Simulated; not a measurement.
TePdSe, 3 atoms in the cell. Symmetry: P3m1, No. 156, trigonal system. Conventional cell: a = 3.927 Å, b = 3.927 Å, c = 5.029 Å, α = 90.00°, β = 90.00°, γ = 120.00°. Around Te (site symmetry 3m) lie 3 Pd at 2.66 Å. Around Pd (site symmetry 3m) lie 3 Se at 2.60 Å and 3 Te at 2.66 Å. Se (site symmetry 3m) has 3 Pd at 2.60 Å as nearest neighbours. The cell comes from a database or a generator and needn't be the stable form of this composition.

- Program: an electronic-structure code
- Task: single point
- Functional: r2SCAN0 form with a typed share of exact exchange
- Potentials or basis: built-in PAW
- Cutoff: 500 eV (not typed: the program's choice for these potentials)
- k mesh: 5 × 5 × 3
- Occupations: fermi-dirac, width 0.05 eV
- Spin: no spin polarisation
- Share of exact exchange: 0.5

Potentials or basis: built-in PAW.

Launch:

```console
$ dft run input.yaml --threads 2 --pin off --max-ram 5632MiB --backend cpu --events-out ev --progress --plain --runs-dir out
```

Hardware: 2 threads of Intel(R) Xeon(R) 6975P-C (Granite Rapids), on a shared host.

Task: How long does it take, and how much memory?

Result: Wall time 83 s on 2 threads of Intel(R) Xeon(R) 6975P-C (Granite Rapids) (shared host), peak memory 1.9 GiB. Counts: scf iterations 64, plane waves 1729, k points 12, bands 30.
